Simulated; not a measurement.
# Cs2AlCuCl6, space group Fm-3m: a dry run that shows the plan

Computed with the Python package of the program (0.2.0).

Input file `POSCAR`:
```text
Cs2AlCuCl6
1.0
   0.00000000    5.05301100    5.05301100
   5.05301100    0.00000000    5.05301100
   5.05301100    5.05301100    0.00000000
Cs Al Cu Cl
2 1 1 6
Direct
   0.75000000    0.75000000    0.75000000
   0.25000000    0.25000000    0.25000000
   0.00000000    0.00000000    0.00000000
   0.50000000    0.50000000    0.50000000
   0.76341400    0.23658600    0.23658600
   0.23658600    0.23658600    0.76341400
   0.23658600    0.76341400    0.76341400
   0.23658600    0.76341400    0.23658600
   0.76341400    0.23658600    0.76341400
   0.76341400    0.76341400    0.23658600
```

Notebook, run cell by cell (the value of a cell's last expression is shown):

```python
import dft as az
from ase.io import read
```

```python
atoms = read("POSCAR", format="vasp")
structure = az.Crystal.from_ase(atoms)

structure.resolved().tree()["lattice"]
```

    ((0.0, 5.053011, 5.053011), (5.053011, 0.0, 5.053011), (5.053011, 5.053011, 0.0))

```python
base = (
    structure.calculation()
    .functional("r2SCAN", dispersion="d3bjatm")
    .pseudopotentials("nc")
    .kpoints(3, center="gamma")
    .occupations("Fixed")
    .scf(lower_state_search="standard")
)
session = base.session()
print("features:", ", ".join(session.active_features))
print("SCF threshold (eV):", session.dr2_threshold)
planned = session.plan(dry_run=True)
told = planned.describe()
for name in ("ecut_ev", "ecutrho_ev", "n_bands", "nominal_top_band", "n_pw_range", "fft_dense", "fft_smooth", "n_sym_ops", "cell_volume_ang3"):
    print(f"{name:18s} {told[name]}")
for notice in planned.prep()["deck_notices"]:
    print("resolved:", notice["kind"])
```

    DeckWarning: basis.ecutwfc = 1450 eV, auto-derived from the records' recommended cutoffs: set by Cu (normal level)
    features: Mgga, R2scan, PairwiseDispersion, StepOccupations
    SCF threshold (eV): 1e-07
    ecut_ev            1450.0
    ecutrho_ev         5800.0
    n_bands            51
    nominal_top_band   41
    n_pw_range         [32348, 32455]
    fft_dense          [90, 90, 90]
    fft_smooth         [90, 90, 90]
    n_sym_ops          48
    cell_volume_ang3   258.0362529230625
    resolved: cutoff_auto_derived
    resolved: cutoff_auto_derived
    resolved: n_bands_auto_derived
    resolved: mixing_algorithm_auto_resolved
    resolved: check_enabled

The structure comes from a database and needn't be a stable phase.

Cost: the run behind this (10 atoms in its input) took 1.1 s of wall time on one thread of Arm Neoverse V1. The host was shared, so the time is rough. The program was a development build.
